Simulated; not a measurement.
# CoSi: relaxing cell and atoms

The task, for CoSi: one run (relaxing cell and atoms).

Computed with an electronic-structure code (DFT r2SCAN, scalar-relativistic, plane waves, PAW, unless a step's input says otherwise).

**The experiment to reproduce.**

Single-crystal X-ray diffraction on vapour-transport-grown CoSi gives a = 4.433 ± 0.004 Å and a cell volume of 87.1 ± 0.2 Å³ at 100 K, and a volume of 86.61 ± 0.09 Å³ at 300 K [2]. The apparent contraction on warming runs against normal thermal expansion. The 300 K volume is the doubtful one, being unusually small beside the roughly 88 Å³ usual at room temperature. Inelastic neutron scattering at 40 K on floating-zone crystals places the optical modes at Γ at 23.2 (A), 25.7 (E), 28.0 (T), 30.5 (T), 38.2 (T), 38.7 (E), 43.3 (T), 45.5 (A) and 52.5 meV (T), where A, E and T denote one-, two- and threefold degeneracy; at R the lowest and highest modes lie at 20.7 and 52.7 meV, all ±0.5 meV [1]. A Raman peak near 200 cm⁻¹ (about 25 meV), seen in a flash-lamp-annealed film on silicon that also contains Co₂Si, is ascribed to CoSi [9]; it falls between the lowest A and E modes. Magnetometry on crystals from several laboratories leads to a diamagnetic susceptibility from 5.5 to 450 K for a hypothetical crystal free of defects and magnetic impurities [7].

Photoemission at 25 K on cleaved (001) surfaces puts the double Weyl node at R about 0.1 eV below the Fermi level and the top of the highest occupied band at M about 0.12 eV below it [4]. At Γ, the nearly flat middle spin-1 branch lies 5 ± 5 meV below the Fermi level, and the top of the lower branch, from fits assuming linear dispersion, 20 ± 20 meV below [4]. The lower double Weyl branches split by up to about 0.4 eV midway between Γ and R [4]. The upper bound of about 2 meV drawn from quantum oscillations concerns a different quantity, the spin–orbit-induced splitting along Γ–R near the Fermi level [6]. The low-temperature optical conductivity has a kink near 1600 cm⁻¹ (0.2 eV), where further interband transitions set in, and at 10 K a peak at 0.56 eV, tentatively assigned to nearly parallel bands [5]; the peak is therefore not a gap. With the field along [111], Shubnikov–de Haas frequencies in flux-grown crystals are 566 and 668 T for the R-centred electron pockets (α, β) and 153 and 208 T for Γ-centred sheets; de Haas–van Alphen data with the field along [110] add a small Γ-centred hole pocket at 20 ± 1 T [3]. The α and β cyclotron masses are 0.94 and 0.95 mₑ from Nernst oscillations but 1.2 and 1.3 mₑ from thermopower oscillations [6], so the choice of signal matters more than the difference between orbits. Electron–phonon coupling raises such masses above the bare band values. The conductivity of an arc-melted polycrystal at 300 K is about 5.2 × 10⁵ Ω⁻¹ m⁻¹ [8], equivalent to a resistivity of about 1.9 µΩ m, within the range of roughly 1–2 µΩ m found in general for the single crystals of another study at room temperature [6].

Sources

[1] "Chern numbers of topological phonon band crossing determined with inelastic neutron scattering" (2022, arXiv:2207.12142)
[2] "Discovery of topological chiral crystals with helicoid arc states" (2018, arXiv:1812.04466)
[3] "Fermi surface of the chiral topological semimetal CoSi" (2024, arXiv:2405.04256)
[4] "Observation of Chiral Fermions with a Large Topological Charge and and Associated Fermi-Arc Surface States in CoSi" (2018, arXiv:1809.01312)
[5] "Optical signatures of multifold fermions in the chiral topological semimetal CoSi" (2020, arXiv:2005.01581)
[6] "Crystal growth and quantum oscillations in the topological chiral semimetal CoSi" (2019, arXiv:1904.00630)
[7] "Studying the Magnetic Properties of CoSi Single Crystals" (2014, arXiv:1411.6242)
[8] "Experimental and computational approaches to study the high temperature thermoelectric properties of novel topological semimetal CoSi" (2021, arXiv:2111.02189)
[9] "B20 Weyl Semimetal CoSi Film Fabricated by Flash-Lamp Annealing" (2023, doi:10.1021/acsami.3c05634)

Compared below:

From “Near coincidence of metal-insulator transition and quantum critical fluctuations: Electronic ground state and magnetic order in Fe1-xCoxSi”, 2023, arxiv:2303.13999, for a powder of CoSi at 300 K: lattice constant a 4.4423 ± 0.0005 Å.

The results are compared with them further down.

## Step 1: The starting structure

It takes space group P2_13 (No. 198, cubic). Conventional cell: a = 4.438 Å, b = 4.438 Å, c = 4.438 Å, α = 90.00°, β = 90.00°, γ = 90.00°. Around Co (site symmetry 3) lie 7 Si at 2.28 to 2.47 Å. Si (site symmetry 3) has 7 Co at 2.28 to 2.47 Å in its first shell of neighbours.

As a file:

```xyz
8
Lattice="4.4380 0.0000 0.0000 0.0000 4.4380 0.0000 0.0000 0.0000 4.4380" Properties=species:S:1:pos:R:3 pbc="T T T"
Co    0.6213    0.6213    0.6213
Co    1.5977    3.8167    2.8403
Co    2.8403    1.5977    3.8167
Co    3.8167    2.8403    1.5977
Si    3.7412    3.7412    3.7412
Si    2.9158    0.6968    1.5222
Si    1.5222    2.9158    0.6968
Si    0.6968    1.5222    2.9158
```

## Step 2: Relaxing cell and atoms: CoSi, no spin

input.yaml reads:

```yaml
crystal:
  lattice:
    - [4.438, 0.0, 0.0]
    - [0.0, 4.438, 0.0]
    - [0.0, 0.0, 4.438]
  atoms:
    - { symbol: Co, position: [0.14, 0.14, 0.14] }
    - { symbol: Co, position: [0.36, 0.86, 0.64] }
    - { symbol: Co, position: [0.64, 0.36, 0.86] }
    - { symbol: Co, position: [0.86, 0.64, 0.36] }
    - { symbol: Si, position: [0.843, 0.843, 0.843] }
    - { symbol: Si, position: [0.657, 0.157, 0.343] }
    - { symbol: Si, position: [0.343, 0.657, 0.157] }
    - { symbol: Si, position: [0.157, 0.343, 0.657] }
scf:
  occupations: { method: gaussian, width: 0.02 }
output:
  forces: true
  stress: true
  eigenvalues: true
hamiltonian:
  xc: r2scan
kpoints:
  mp_grid: { grid: [10, 10, 10] }
relax:
  f_tol: 0.002
  max_steps: 60
  cell: { stress_tol: 0.03 }
```

On the command line:

```console
$ dft run input.yaml --threads 8 --pin off --max-ram 16384MiB --backend cpu --events-out ev --progress --plain --runs-dir out
```

Standard output:

```text
Warning: RAYON_NUM_THREADS=8 ignored (pool sized by the plan → 8); use --threads N
Engine: dft, aarch64-unknown-linux-gnu
Pseudopotentials: kind: paw
Pseudopotential: Co, paw, valence charge 17, recommended cutoff 500 eV (meta_gga), Co.paw
Pseudopotential: Si, paw, valence charge 4, recommended cutoff 500 eV (meta_gga), Si.paw
Functional definition: r2SCAN
  parameter k0 = 0.174
  parameter k1 = 0.065
  parameter a1 = 4.9479
  exchange = r2scan_x(k0 = k0, k1 = k1, a1 = a1)
  correlation = r2scan_c
Crystal: 8 atoms, lattice volume = 87.410 Å³
Basis set: ecut = 500 eV, 2205 PW (Γ), exchange–correlation on 144×144×144 points (64 copies of the dense FFT grid, shifted against one another)
Bands: 51, of which v1, the nominal top of the filled ones, is band 42 counted from 1 (41 counted from 0)
Symmetry: 12 space group operations
Space group: P213 (ITA 198), of the structure as read, at distance tolerance 4.4e-5 Å
k-points: 76 of 1000 (time reversal used)
Non-local potential: Co, projectors of the file, l = 0: 3, l = 1: 2, l = 2: 3, l = 3: 1
Non-local potential: Si, projectors of the file, l = 0: 2, l = 1: 2, l = 2: 2
PAW form: soft (Blöchl's): semilocal exchange-correlation on the pseudo side does not see the compensation charge
PAW frozen core: Co, regenerated for the run's functional (the file was generated under x = pbe(κ = 0.804, μ = 0.2195149727645171), c = pbe(β = 0.06672455060314922))
PAW frozen core: Si, regenerated for the run's functional (the file was generated under x = pbe(κ = 0.804, μ = 0.2195149727645171), c = pbe(β = 0.06672455060314922))
PAW one-centre angular grid: Co, 590 points (default); XC on 160 Gauss nodes
PAW one-centre angular grid: Si, 302 points (default); XC on 160 Gauss nodes
Initial density: superposition of atomic densities (neutral atoms: chi_scale 0, normalization atom), corrected by the library's trained network
Initial wavefunctions: pseudopotential atomic-orbital guess
Functional: x = r2scan, c = r2scan; τ floored in thin density (d = 2e-4 eV/Å³)
SCF iter   1: F=—  HF=-23086.014925 eV  |F-HF|=—  |Δ(HF+E_count)|=         —  Δρ=2.50e-2  dr2=4.17e-1  dr2_τ=2.09e-1  ethr=1.77e-3  ⟨swp⟩=6.7  Hψ=15370  notcnv=0  defer=4
preconditioner: auto → Kerker (q_TF=auto, 2.710 Å⁻¹)  [metal: Δε(μ)=0.011 eV  Ē_g=7.071 eV  σ=0.020 eV  W_gap=0.30  n_scr=26 (ndim 8)  ℏωp=28.6 eV  f_vac=0.000  D(μ)=1.91/eV (n_scr^D=6)]
SCF iter   2: F=—  HF=-23086.241652 eV  |F-HF|=—  |Δ(HF+E_count)|=   2.27e-1  Δρ=1.38e-2  dr2=8.10e-2  dr2_τ=1.41e-3  ethr=4.96e-4  ⟨swp⟩=2.5  Hψ=6927  notcnv=0  defer=236
SCF iter   3: F=—  HF=-23086.224932 eV  |F-HF|=—  |Δ(HF+E_count)|=   1.67e-2  Δρ=7.42e-3  dr2=4.24e-2  dr2_τ=4.03e-4  ethr=9.64e-5  ⟨swp⟩=3.0  Hψ=5977  notcnv=0  defer=236
SCF iter   4: F=—  HF=-23086.220298 eV  |F-HF|=—  |Δ(HF+E_count)|=   4.63e-3  Δρ=2.02e-3  dr2=3.32e-3  dr2_τ=1.39e-4  ethr=5.05e-5  ⟨swp⟩=2.0  Hψ=5121  notcnv=0  defer=236
SCF iter   5: F=—  HF=-23086.220246 eV  |F-HF|=—  |Δ(HF+E_count)|=   5.26e-5  Δρ=8.66e-4  dr2=4.11e-4  dr2_τ=2.53e-5  ethr=3.96e-6  ⟨swp⟩=2.0  Hψ=5951  notcnv=0  defer=236
SCF iter   6: F=—  HF=-23086.220194 eV  |F-HF|=—  |Δ(HF+E_count)|=   5.22e-5  Δρ=4.45e-4  dr2=1.10e-4  dr2_τ=1.06e-6  ethr=4.90e-7  ⟨swp⟩=2.0  Hψ=6030  notcnv=0  defer=236
SCF iter   7: F=—  HF=-23086.220196 eV  |F-HF|=—  |Δ(HF+E_count)|=   2.81e-6  Δρ=6.27e-5  dr2=2.03e-6  dr2_τ=3.30e-7  ethr=1.31e-7  ⟨swp⟩=2.5  Hψ=5335  notcnv=0  defer=236
SCF iter   8: F=—  HF=-23086.220213 eV  |F-HF|=—  |Δ(HF+E_count)|=   1.63e-5  Δρ=1.10e-5  dr2=6.01e-8  dr2_τ=4.36e-9  ethr=1.19e-10  ⟨swp⟩=9.2  Hψ=19853  notcnv=0
SCF iter   9: F=-23086.220213 eV  HF=-23086.220213 eV  |F-HF|=1.78e-8  |Δ(HF+E_count)|=   1.43e-8  Δρ=7.27e-6  dr2=2.99e-8  dr2_τ=4.46e-10  ethr=7.15e-11  ⟨swp⟩=2.7  Hψ=12968  notcnv=0
SCF 1 converged in 9 iterations: F = -23086.220213 eV  dr2 = 2.99e-8
relax step   1: F+E_penalty+E_count = -23086.22021271 eV  Δ(F+E_penalty+E_count) = +0.000e0 eV  max|allowed force component| = 1.319e-1 eV/Å  Δτ_max = 0.0000 Å  P = -7.657 GPa  Ω = 87.410 Å³  (9 SCF iters, dr2 threshold 1.00e-7 eV, accepted)
[... from here on, the SCF cycles and remarks between the steps are left out ...]
relax step   2: F+E_penalty+E_count = -23086.29183034 eV  Δ(F+E_penalty+E_count) = -7.162e-2 eV  max|allowed force component| = 1.317e-1 eV/Å  Δτ_max = 0.0103 Å  P = -3.349 GPa  Ω = 85.637 Å³  energy of the carried Pulay correction = +8.205e-4 eV  (7 SCF iters, dr2 threshold 8.00e-7 eV, accepted)
relax step   3: F+E_penalty+E_count = -23086.32143860 eV  Δ(F+E_penalty+E_count) = -2.961e-2 eV  max|allowed force component| = 5.293e-2 eV/Å  Δτ_max = 0.0238 Å  P = +0.900 GPa  Ω = 83.968 Å³  energy of the carried Pulay correction = +1.608e-3 eV  (8 SCF iters, dr2 threshold 8.00e-7 eV, accepted)
relax step   4: F+E_penalty+E_count = -23086.32354460 eV  Δ(F+E_penalty+E_count) = -2.106e-3 eV  max|allowed force component| = 1.813e-2 eV/Å  Δτ_max = 0.0063 Å  P = +0.341 GPa  Ω = 84.111 Å³  energy of the carried Pulay correction = +1.540e-3 eV  (6 SCF iters, dr2 threshold 8.00e-7 eV, accepted)
relax step   5: F+E_penalty+E_count = -23086.32383065 eV  Δ(F+E_penalty+E_count) = -2.861e-4 eV  max|allowed force component| = 2.368e-3 eV/Å  Δτ_max = 0.0033 Å  P = +0.004 GPa  Ω = 84.200 Å³  energy of the carried Pulay correction = +1.498e-3 eV  (6 SCF iters, dr2 threshold 2.91e-7 eV, accepted)
relax step   6: F+E_penalty+E_count = -23086.32383144 eV  Δ(F+E_penalty+E_count) = -7.922e-7 eV  max|allowed force component| = 3.424e-4 eV/Å  Δτ_max = 0.0003 Å  P = -0.004 GPa  Ω = 84.203 Å³  energy of the carried Pulay correction = +1.496e-3 eV  (6 SCF iters, dr2 threshold 3.51e-10 eV, accepted)
relax step   7: F+E_penalty+E_count = -23086.32250741 eV  Δ(F+E_penalty+E_count) = +1.324e-3 eV  max|allowed force component| = 3.106e-4 eV/Å  Δτ_max = 0.0000 Å  P = -0.023 GPa  Ω = 84.203 Å³  stress off target by 2.31e-2 GPa  SCF on the basis re-selected at this cell (its energy is not comparable with the rows above)  (7 SCF iters)
basis re-selected at this cell: Δ(F+E_penalty+E_count) = +1.324e-3 eV, ΔP = -0.019 GPa vs the last step (what re-selecting the basis moved, of the pressure what is left beyond the Pulay correction that the steps carried, after the strain that the cell walked since its last selection, with what the two solves' SCF thresholds leave and, on support functions, any second-order correction that the steps lacked; it is no measure of the basis error at this ecutwfc). The dense FFT grid was sized anew with the basis: this SCF ran on 32×32×32 points, the steps before it on 36×36×36, so part of this shift can come from that change (see relax.cell in the input reference). This SCF's stress stands 2.31e-2 GPa from its target on what of the cell is left free (relax.cell.stress_tol is 3.00e-2 GPa) and its largest allowed force component is 3.11e-4 eV/Å (relax.f_tol is 2.00e-3 eV/Å): within both
SCF converged after 7 iterations
Free energy (F): -23086.322507 eV
Harris-Foulkes:  -23086.322507 eV  (|F-HF|=0.00e0)
Internal energy: -23086.322189 eV  (E = F + TS)
E sigma→0 (E₀):  -23086.322348 eV
Entropy (-TS):   -0.000318 eV (-0.040 meV/atom)
Fermi energy:    17.238297 eV
--- Per-component energies (eV) ---
  E_band       = -993.995436
  E_kinetic    = 2021.376733
  E_local      = -14061.912047  (includes V_loc(G=0)·N_el)
  E_nonlocal   = 1928.708573
  E_hartree    = 6126.577337
  E_xc         = -851.411383
  E_vxc        = -1143.697026  (∫ρ·V_xc dr)
  E_paw        = -8183.469017  (= ΣΔE_a)
  E_vpaw       = -2061.015245  (= ΣTr[D̂ρ^β])
  E_aug_tail   = 0.000160  (compensation charges beyond the density's cutoff)
  E_vtau       = 69.389111  (kinetic-family band-sum trace: ∫τ·v_τ [+ j·A + Jᵃ·Aᵃ] dr)
  E_ewald      = -10064.705989
  E_core_change = -1.486557  (= ΣΔE_core)
  E_smearing   = -0.000318  (= −TS)
  E_closure    = 0.000000  (closes the sum)
  Σ components = -23086.322507   (vs F -23086.322507, Δ=0.00e0)
--- Forces (eV/Å), atoms counted from 1 ---
  atom   1  Co    -0.00010382    -0.00010382    -0.00010382
  atom   2  Co     0.00010382     0.00010382    -0.00010382
  atom   3  Co    -0.00010382     0.00010382     0.00010382
  atom   4  Co     0.00010382    -0.00010382     0.00010382
  atom   5  Si     0.00031061     0.00031061     0.00031061
  atom   6  Si    -0.00031061    -0.00031061     0.00031061
  atom   7  Si     0.00031061    -0.00031061    -0.00031061
  atom   8  Si    -0.00031061     0.00031061    -0.00031061
  max |Σ_I F_I| component: 7.64e-17 eV/Å
--- Stress (GPa, compression-positive) ---
       -0.023052       0.000000      -0.000000
        0.000000      -0.023052       0.000000
       -0.000000       0.000000      -0.023052
  P = ⅓ Tr σ = -0.0231 GPa (-0.231 kbar)
--- Band table (eV; the first three rows and the last of 76) ---
  k-point 0: bands = ["-81.1176", "-81.1043", "-81.1043", "-81.1043", "-43.0512", "-43.0512", "-43.0512", "-43.0016", "-42.9861", "-42.9861", "-42.9861", "-42.9434", "-42.9434", "-42.9251", "-42.9251", "-42.9251", "2.5072", "8.4663", "8.4663", "8.4663", "11.2366", "11.2366", "11.2366", "13.1337", "13.1337", "13.1337", "13.8626", "13.8820", "13.8820", "14.3098", "14.3098", "14.3098", "14.7104", "14.7104", "14.7104", "16.2204", "16.2204", "16.2204", "16.3703", "16.3703", "17.2497", "17.2497", "17.2497", "20.1146", "20.1146", "20.1146", "20.3969", "20.3969", "21.0933", "21.0933", "21.0933"]
[... 3 lines left out ...]
--- Relaxed structure (6 steps of the walk, 6 accepted, 1 SCFs on fresh bases) ---
  F+E_penalty+E_count = -23086.32250741 eV   max|allowed force component| = 3.106e-4 eV/Å   (the final SCF, on the basis selected at the relaxed cell)
  cell:  # Å, volume = 84.2034 Å³
    - [4.383051970326079, 6.419766481290786e-35, -1.4283980420872e-33]
    - [-6.419766481290786e-35, 4.383051970326079, 5.055566104016493e-34]
    - [-1.685188701338831e-33, 5.055566104016493e-34, 4.383051970326079]
  atoms:
    - { symbol: Co, position: [0.1456957793324728, 0.1456957793324728, 0.1456957793324728] }
    - { symbol: Co, position: [0.35430422066752715, 0.854304220667527, 0.6456957793324728] }
    - { symbol: Co, position: [0.6456957793324728, 0.35430422066752715, 0.8543042206675271] }
    - { symbol: Co, position: [0.8543042206675271, 0.6456957793324728, 0.35430422066752715] }
    - { symbol: Si, position: [0.8436001436420417, 0.8436001436420417, 0.8436001436420417] }
    - { symbol: Si, position: [0.6563998563579581, 0.156399856357958, 0.343600143642042] }
    - { symbol: Si, position: [0.343600143642042, 0.6563998563579581, 0.156399856357958] }
    - { symbol: Si, position: [0.156399856357958, 0.343600143642042, 0.6563998563579581] }
```

It took 2.4 min on 8 threads of Arm Neoverse N1, shared host; peak memory 0.91 GiB.

Step by step:

```csv
step,energy from step 1 (eV/cell),largest force component (eV/Å),pressure (GPa),volume (Å³)
1,0.0000,0.1319,-7.66,87.41
2,-0.0716,0.1317,-3.35,85.64
3,-0.1012,0.0529,0.90,83.97
4,-0.1033,0.0181,0.34,84.11
5,-0.1036,0.0024,0.00,84.20
6,-0.1036,0.0003,0.00,84.20
7,-0.1023,0.0003,-0.02,84.20
```

Step 1 is the start. Step 7 repeats the geometry before it on a plane-wave basis chosen anew for that cell, so its energy need not be comparable with the rows above.

|  | before | after | change |
| --- | --- | --- | --- |
| a (Å) | 4.438 | 4.383 | -1.2 % |
| b (Å) | 4.438 | 4.383 | -1.2 % |
| c (Å) | 4.438 | 4.383 | -1.2 % |
| volume (Å³/atom) | 10.93 | 10.53 | -3.7 % |
| shortest distance (Å) | 2.283 | 2.293 | +0.5 % |
| space group (0.01 Å) | P2_13 | P2_13 | same |

Forces and stress were held to the start's 12 operations: a distortion of lower symmetry was not tested.

## Step 3: Results

```
step  volume (Å³/atom)  pressure (GPa)  energy (eV)  gap on the mesh (eV)     time
   2             10.53             0.0   -23086.322                  0.00  2.4 min
```

```
            quantity                                                                      value
relaxed cell, step 2  a = 4.383 Å, b = 4.383 Å, c = 4.383 Å, α = 90.00°, β = 90.00°, γ = 90.00°
```

**Reading.** Against the measured lattice constant a of CoSi, 4.4423 Å (300 K; powder; “Near coincidence of metal-insulator transition and quantum critical fluctuations: Electronic ground state and magnetic order in Fe1-xCoxSi”, 2023, arxiv:2303.13999), the calculated 4.383 Å is off by -1.3 %. 4 values of this kind are on record (4.433 to 4.445 Å); this one was drawn at random among those near their median, those with a stated uncertainty first. That is the cell relaxed with r2SCAN, without thermal expansion or zero-point motion. The final runs have no spin polarisation, so a magnetic state may lie lower.
